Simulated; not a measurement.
# HfTaCN (P1) in the unnamed code: convergence with wavefunction cutoff

Aim: find how far wavefunction cutoff must go before the results for HfTaCN settle, at PBEsol+U. This setting moves, with any that are tied to it; all else stays.

Program: the unnamed code. These are calculated values, not measurements. Logs are shortened: lines on timing, memory, paths and dates and some standing lists are left out, and cuts for length are marked.

**1. The cell of the first run**

The typed cell holds 4 atoms: a = 5.554 Å, b = 5.554 Å, c = 5.554 Å, α = 33.42°, β = 33.42°, γ = 33.42°.

The cell comes from a database or a generator and needn't be the stable form of this composition.

The cell isn't the ideal one: atoms moved at random, drawn with an rms of 0.05 Å.

**2. With wavefunction cutoff 400 eV**

The input, input.yaml:

```yaml
crystal:
  lattice:
    - [1.5969572348, 0.9220036894, 5.2386643376]
    - [-1.5969572348, 0.9220036894, 5.2386643376]
    - [0.0, -1.8440073788, 5.2386643376]
  atoms:
    - { symbol: Ta, position: [0.247533, 0.260631, 0.249854] }
    - { symbol: Hf, position: [0.754141, 0.743875, 0.744816] }
    - { symbol: "N", position: [0.495777, 0.489885, 0.515177] }
    - { symbol: C, position: [0.983625, 1.010265, 0.997643] }
hamiltonian:
  xc: pbesol
  pseudopotentials: { kind: paw, source: jth, xc_functional: pbe }
  hubbard:
    sites:
      - { species: Hf, l: d, u_eff: 5.3 }
      - { species: Ta, l: d, u_eff: 3.0 }
kpoints:
  mp_grid: { grid: [7, 7, 7] }
scf:
  occupations: { method: cold, width: 0.05 }
output:
  forces: true
  stress: true
  eigenvalues: true
basis:
  ecutwfc: "400 eV"
```

Potentials or basis: JTH PAW.

Started as:

```bash
dft run input.yaml --threads 2 --pin off --max-ram 5632MiB --backend cpu --events-out ev --progress --plain --runs-dir out
```

Run time: 12 s. Hardware: 2 threads of Arm Neoverse V2, shared host; peak memory 0.61 GiB.

Results:

| Item | Value |
| --- | --- |
| Free energy | -19738.8717 eV |
| Pressure | -1.8 GPa |
| Largest force | 0.653 eV/Å |
| Band gap on the k mesh | none (metal or under the smearing width) |

**3. With wavefunction cutoff 500 eV**

input.yaml: that of step 2 with these lines changed.

```diff
@@ -26,2 +26,2 @@
 basis:
-  ecutwfc: "400 eV"
+  ecutwfc: "500 eV"
```

Potentials or basis: JTH PAW.

Started as:

```bash
dft run input.yaml --threads 2 --pin off --max-ram 5632MiB --backend cpu --events-out ev --progress --plain --runs-dir out
```

Wall time 15 s (2 threads of Arm Neoverse V2, shared host); peak memory 0.74 GiB.

Results:

```
Free energy            : -19739.5530 eV
Pressure               : -2.1 GPa
Largest force          : 0.652 eV/Å
Band gap on the k mesh : none (metal or under the smearing width)
```

**4. With wavefunction cutoff 600 eV**

input.yaml: that of step 3 with these lines changed.

```diff
@@ -26,2 +26,2 @@
 basis:
-  ecutwfc: "500 eV"
+  ecutwfc: "600 eV"
```

Started as:

```bash
dft run input.yaml --threads 2 --pin off --max-ram 5632MiB --backend cpu --events-out ev --progress --plain --runs-dir out
```

Run time: 20 s. Hardware: 2 threads of Arm Neoverse V2, shared host; peak memory 0.84 GiB.

What came out:

```
Free energy            : -19739.7224 eV
Pressure               : -2.2 GPa
Largest force          : 0.653 eV/Å
Band gap on the k mesh : none (metal or under the smearing width)
```

**5. With wavefunction cutoff 700 eV**

input.yaml: that of step 4 with these lines changed.

```diff
@@ -26,2 +26,2 @@
 basis:
-  ecutwfc: "600 eV"
+  ecutwfc: "700 eV"
```

Started as:

```bash
dft run input.yaml --threads 2 --pin off --max-ram 5632MiB --backend cpu --events-out ev --progress --plain --runs-dir out
```

Wall time 23 s (2 threads of Arm Neoverse V2, shared host); peak memory 0.97 GiB.

What came out:

| Quantity | Value |
| --- | --- |
| Free energy | -19739.7655 eV |
| Pressure | -2.2 GPa |
| Largest force | 0.653 eV/Å |
| Band gap on the k mesh | none (metal or under the smearing width) |

**6. With wavefunction cutoff 850 eV**

input.yaml: that of step 5 with these lines changed.

```diff
@@ -26,2 +26,2 @@
 basis:
-  ecutwfc: "700 eV"
+  ecutwfc: "850 eV"
```

Potentials or basis: JTH PAW.

Started as:

```bash
dft run input.yaml --threads 2 --pin off --max-ram 5632MiB --backend cpu --events-out ev --progress --plain --runs-dir out
```

Run time: 25 s. Hardware: 2 threads of Arm Neoverse V2, shared host; peak memory 1 GiB.

Results (log left out):

```
Free energy            : -19739.7741 eV
Pressure               : -2.2 GPa
Largest force          : 0.653 eV/Å
Band gap on the k mesh : none (metal or under the smearing width)
```

**7. With wavefunction cutoff 1000 eV**

input.yaml: that of step 6 with these lines changed.

```diff
@@ -26,2 +26,2 @@
 basis:
-  ecutwfc: "850 eV"
+  ecutwfc: "1000 eV"
```

Started as:

```bash
dft run input.yaml --threads 2 --pin off --max-ram 5632MiB --backend cpu --events-out ev --progress --plain --runs-dir out
```

It took 31 s on 2 threads of Arm Neoverse V2, shared host; peak memory 1.3 GiB.

Results (log left out):

| Property | Result |
| --- | --- |
| Free energy | -19739.7858 eV |
| Pressure | -2.2 GPa |
| Largest force | 0.652 eV/Å |
| Band gap on the k mesh | none (metal or under the smearing width) |

**8. With wavefunction cutoff 1200 eV**

input.yaml: that of step 7 with these lines changed.

```diff
@@ -26,2 +26,2 @@
 basis:
-  ecutwfc: "1000 eV"
+  ecutwfc: "1200 eV"
```

Started as:

```bash
dft run input.yaml --threads 2 --pin off --max-ram 5632MiB --backend cpu --events-out ev --progress --plain --runs-dir out
```

Run time: 38 s. Hardware: 2 threads of Arm Neoverse V2, shared host; peak memory 1.6 GiB.

Results (log left out):

```
Free energy            : -19739.7944 eV
Pressure               : -2.2 GPa
Largest force          : 0.652 eV/Å
Band gap on the k mesh : none (metal or under the smearing width)
```

**9. With wavefunction cutoff 1400 eV**

input.yaml: that of step 8 with these lines changed.

```diff
@@ -26,2 +26,2 @@
 basis:
-  ecutwfc: "1200 eV"
+  ecutwfc: "1400 eV"
```

Potentials or basis: JTH PAW.

Started as:

```bash
dft run input.yaml --threads 2 --pin off --max-ram 5632MiB --backend cpu --events-out ev --progress --plain --runs-dir out
```

Wall time 47 s (2 threads of Arm Neoverse V2, shared host); peak memory 1.9 GiB.

The run converged. Its results:

```yaml
Free_energy: -19739.7979 eV
Pressure: -2.2 GPa
Largest_force: 0.652 eV/Å
Band_gap_on_the_k_mesh: none (metal or under the smearing width)
```

**10. With wavefunction cutoff 1700 eV**

input.yaml: that of step 9 with these lines changed.

```diff
@@ -26,2 +26,2 @@
 basis:
-  ecutwfc: "1400 eV"
+  ecutwfc: "1700 eV"
```

Potentials or basis: JTH PAW.

Started as:

```bash
dft run input.yaml --threads 2 --pin off --max-ram 5632MiB --backend cpu --events-out ev --progress --plain --runs-dir out
```

Output:

```text
Warning: the checks of this Ta dataset prove no rule for summing its radial tables, as where they were carried onto another mesh than they were made on, and Gregory's rule is taken, under which a leading mesh point left out moves its sums only by what lay on the interval it spanned. That does not make them correct, and they differ from Quantum ESPRESSO's on this file; a re-export a fraction of a mesh step off can move them. hamiltonian.pseudopotentials.radial_quadrature: simpson_from_first_knot sums it by `pw.x`'s rule; on a PAW file no value gives `pw.x`'s numbers. What more to know: hamiltonian.pseudopotentials.radial_quadrature, in the input reference
Warning: the checks of this Hf dataset prove no rule for summing its radial tables, as where they were carried onto another mesh than they were made on, and Gregory's rule is taken, under which a leading mesh point left out moves its sums only by what lay on the interval it spanned. That does not make them correct, and they differ from Quantum ESPRESSO's on this file; a re-export a fraction of a mesh step off can move them. hamiltonian.pseudopotentials.radial_quadrature: simpson_from_first_knot sums it by `pw.x`'s rule; on a PAW file no value gives `pw.x`'s numbers. What more to know: hamiltonian.pseudopotentials.radial_quadrature, in the input reference
Warning: the checks of this N dataset prove no rule for summing its radial tables, as where they were carried onto another mesh than they were made on, and Gregory's rule is taken, under which a leading mesh point left out moves its sums only by what lay on the interval it spanned. That does not make them correct, and they differ from Quantum ESPRESSO's on this file; a re-export a fraction of a mesh step off can move them. hamiltonian.pseudopotentials.radial_quadrature: simpson_from_first_knot sums it by `pw.x`'s rule; on a PAW file no value gives `pw.x`'s numbers. What more to know: hamiltonian.pseudopotentials.radial_quadrature, in the input reference
Warning: the checks of this C dataset prove no rule for summing its radial tables, as where they were carried onto another mesh than they were made on, and Gregory's rule is taken, under which a leading mesh point left out moves its sums only by what lay on the interval it spanned. That does not make them correct, and they differ from Quantum ESPRESSO's on this file; a re-export a fraction of a mesh step off can move them. hamiltonian.pseudopotentials.radial_quadrature: simpson_from_first_knot sums it by `pw.x`'s rule; on a PAW file no value gives `pw.x`'s numbers. What more to know: hamiltonian.pseudopotentials.radial_quadrature, in the input reference
Warning: RAYON_NUM_THREADS=2 ignored (pool sized by the plan → 2); use --threads N
basis.fft_grid_basis auto: the FFT boxes are laid along the combinations [[1, 0, -1], [0, 1, -1], [0, 0, 1]] of the cell's own vectors, 3.194, 3.194 and 5.554 Å long. The dense box has 64×64×108 points. Along the cell's own vectors, as sized, it would have 108×108×108, 2.85 times as many. basis.fft_grid_basis: typed keeps the cell's own vectors: state it where this run's energies or levels are differenced outside the engine with another run's, or held beside a run that keeps those vectors.
Ta: projections on atomic orbitals take those of the free atom [Kr 4d10 4f14] 5s2 5p6 5d3 6s2 6p0, of charge +0.00 (hamiltonian.pseudopotentials.projection_atoms); the dataset's partial waves leave at most 2.9e-6 of an orbital's norm unspanned inside its sphere
Hf: projections on atomic orbitals take those of the free atom [Kr 4d10 4f14] 5s2 5p6 5d2 6s2 6p0, of charge +0.00 (hamiltonian.pseudopotentials.projection_atoms); the dataset's partial waves leave at most 2.3e-6 of an orbital's norm unspanned inside its sphere
[... 77 lines left out ...]
--- Stress (GPa, compression-positive) ---
       -1.721532      -0.656241      -0.750520
       -0.656241      -2.304682       0.212267
       -0.750520       0.212267      -2.546652
  P = ⅓ Tr σ = -2.1910 GPa (-21.910 kbar)
--- Band table (eV; the first three rows and the last of 172) ---
  k-point 0: bands = ["-50.0579", "-44.2781", "-16.6380", "-16.4045", "-16.3693", "-13.0877", "-12.6878", "-12.6785", "2.3318", "7.3026", "10.5632", "13.5372", "13.5667", "17.1192", "17.2876", "17.3457", "18.5921", "18.6905", "18.7936", "20.7305", "20.7748"]
  k-point 1: bands = ["-50.0558", "-44.2764", "-16.6108", "-16.4853", "-16.3981", "-13.0696", "-12.8139", "-12.7079", "2.6376", "7.2207", "11.0842", "13.6490", "13.7391", "15.3581", "16.3195", "16.5421", "18.4290", "19.6042", "19.6845", "21.3459", "21.4721"]
  k-point 2: bands = ["-50.0501", "-44.2624", "-16.6796", "-16.5531", "-16.4451", "-13.0980", "-13.0290", "-12.7713", "3.2444", "7.3644", "12.0644", "12.8690", "14.0285", "14.1562", "15.1574", "15.7750", "18.1272", "20.5900", "20.9878", "21.1987", "22.6267"]
  k-point 171: bands = ["-50.0414", "-44.2412", "-16.8411", "-16.5138", "-16.4753", "-13.3169", "-12.9992", "-12.8245", "3.6081", "7.8740", "11.5984", "12.6868", "13.9181", "13.9553", "14.8601", "15.8346", "17.3769", "20.6612", "21.9571", "22.0868", "23.3706"]
Occupation matrices written to <dir>
```

occupation_matrices:

```text
# The occupation matrices of the corrected shells as a run of the unnamed code 0.0.0 ended. An entry of
# hamiltonian.hubbard.sites starts from them by `starting_ns: <path of this file>`, where that key's refused
# combinations let it.
# Free energy -19739.798838 eV.
# projection_atom_Ta: [Kr 4d10 4f14] 5s2 5p6 5d3 6s2 6p0
[... 29 lines left out ...]
    matrix:
      - [0.219712527991615, 0.0008669144544564053, -0.0001598846300371554, 0.0003955846911822672, 0.0019062842207131301]
      - [0.0008669144544564053, 0.2678072128821335, -0.0019489727901335731, 0.003848983974299177, -0.027013320484360042]
      - [-0.0001598846300371554, -0.0019489727901335731, 0.2645228506736941, -0.025124349240176442, 0.0034076651442988453]
      - [0.0003955846911822672, 0.003848983974299177, -0.025124349240176442, 0.26728565543991695, 0.0006228320240893996]
      - [0.0019062842207131301, -0.027013320484360042, 0.0034076651442988453, 0.0006228320240893996, 0.2676248184257495]
```

Run time: 60 s. Hardware: 2 threads of Arm Neoverse V2, shared host; peak memory 2.5 GiB.

What came out:

- Free energy: -19739.7988 eV
- Pressure: -2.2 GPa
- Largest force: 0.652 eV/Å
- Band gap on the k mesh: none (metal or under the smearing width)

**11. Summary**

```tsv
wavefunction cutoff	energy less the tightest run, at zero smearing (meV/atom)	pressure (GPa)	SCF cycles	CPU time (s)	peak memory (GiB)
400 eV	231.78	-1.81	10	23	0.61
500 eV	61.45	-2.15	10	29	0.74
600 eV	19.11	-2.16	10	40	0.84
700 eV	8.34	-2.16	10	45	0.97
850 eV	6.18	-2.18	10	50	1
1000 eV	3.25	-2.18	10	62	1.3
1200 eV	1.10	-2.19	10	76	1.6
1400 eV	0.22	-2.19	10	94	1.9
1700 eV	0.00	-2.19	10	120	2.5
```

Against the tightest run, the energy stays within 1 meV/atom from 1400 eV on; the pressure stays within 0.1 GPa from 500 eV on. The tightest run that finished is the yardstick and may itself not be fully converged.

Caveats: U without spin polarisation on a metal has little footing.
